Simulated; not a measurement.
A first try at a test of the smearing width of LuRu₃C, space group Pm-3m, using the Python package of the program (0.2.0).

The script, `run_smear.py`:
```python
import csv

import dft
import numpy as np


def main() -> None:
    vectors = np.array([
        [4.102454, 0.0, 0.0],
        [0.0, 4.102454, 0.0],
        [0.0, 0.0, 4.102454],
    ])
    system = (
        dft.Lattice.of(vectors)
        .atom("Lu", (0.5, 0.5, 0.5))
        .atom("Ru", (0.5, 0.0, 0.0))
        .atom("Ru", (0.0, 0.5, 0.0))
        .atom("Ru", (0.0, 0.0, 0.5))
        .atom("C", (0.0, 0.0, 0.0))
    )

    calc = (
        system.calculation()
        .kpoints(density=3.1)
        .basis(420)
        .functional(dft.Functional.LDA)
        .relax()
        .elastic("clamped_ion")
    )

    rows = []
    for value in [0.3, 0.2, 0.1, 0.05]:
        report = calc.occupations("gaussian", width=value).run(threads=1, backend="cpu").report
        rows.append((value, report["free_energy_ev"] / len(report["lattice"]["sites"]), report["n_iterations"], report["n_kpoints"]))

    with open("smear.csv", "w", newline="") as handle:
        writer = csv.writer(handle)
        writer.writerow(["width (eV)", "F/atom (eV)", "iterations", "k-points"])
        writer.writerows([round(v, 5) if isinstance(v, float) else v for v in row] for row in rows)

    for row in rows[:-1]:
        shift = 1000 * (row[1] - rows[-1][1])
        print(f"{row[0]}: {shift:+.2f} meV/atom" + ("  (within 2 meV)" if abs(shift) < 2 else ""))


if __name__ == "__main__":
    main()
```

`python run_smear.py` gives:
```text
Traceback (most recent call last):
  File "run_smear.py", line 47, in <module>
    main()
    ~~~~^^
  File "run_smear.py", line 28, in main
    .elastic("clamped_ion")
     ~~~~~~~^^^^^^^^^^^^^^^
  ...
dft.errors.InputError: .elastic: this is already a relax run, and a run has one kind. Branch from the calculation before .relax(…) to get a elastic run with the same settings
```
(Library frames cut from the traceback.)

Why does it end like this?

The fault: two kinds of run are asked of one calculation. Mended:

Script `run_smear.py`:
```python
import csv

import dft
import numpy as np


def main() -> None:
    vectors = np.array([
        [4.102454, 0.0, 0.0],
        [0.0, 4.102454, 0.0],
        [0.0, 0.0, 4.102454],
    ])
    system = (
        dft.Lattice.of(vectors)
        .atom("Lu", (0.5, 0.5, 0.5))
        .atom("Ru", (0.5, 0.0, 0.0))
        .atom("Ru", (0.0, 0.5, 0.0))
        .atom("Ru", (0.0, 0.0, 0.5))
        .atom("C", (0.0, 0.0, 0.0))
    )

    calc = (
        system.calculation()
        .kpoints(density=3.1)
        .basis(420)
        .functional(dft.Functional.LDA)
    )

    rows = []
    for value in [0.3, 0.2, 0.1, 0.05]:
        report = calc.occupations("gaussian", width=value).run(threads=1, backend="cpu").report
        rows.append((value, report["free_energy_ev"] / len(report["lattice"]["sites"]), report["n_iterations"], report["n_kpoints"]))

    with open("smear.csv", "w", newline="") as handle:
        writer = csv.writer(handle)
        writer.writerow(["width (eV)", "F/atom (eV)", "iterations", "k-points"])
        writer.writerows([round(v, 5) if isinstance(v, float) else v for v in row] for row in rows)

    for row in rows[:-1]:
        shift = 1000 * (row[1] - rows[-1][1])
        print(f"{row[0]}: {shift:+.2f} meV/atom" + ("  (within 2 meV)" if abs(shift) < 2 else ""))


if __name__ == "__main__":
    main()
```

With that change:

```console
$ python run_smear.py
0.3: -17.33 meV/atom
0.2: -7.44 meV/atom
0.1: -1.19 meV/atom  (within 2 meV)
```

It writes `smear.csv`:
```csv
width (eV),F/atom (eV),iterations,k-points
0.3,-6402.4327,8,10
0.2,-6402.42281,8,10
0.1,-6402.41657,8,10
0.05,-6402.41537,7,10
```

Notes:
- The free energy holds a sizeable smearing term, which stands for no physical temperature.
- The narrowest width needs the finest mesh, so the last row is no converged reference.
- The structure comes from a database of computed cells and needn't be a stable or known phase.
- Hardware and time: 7.2 s on 1 thread of AMD EPYC 7R43 64-Core Processor (Zen 3), on a shared host, peak memory 0.43 GiB.
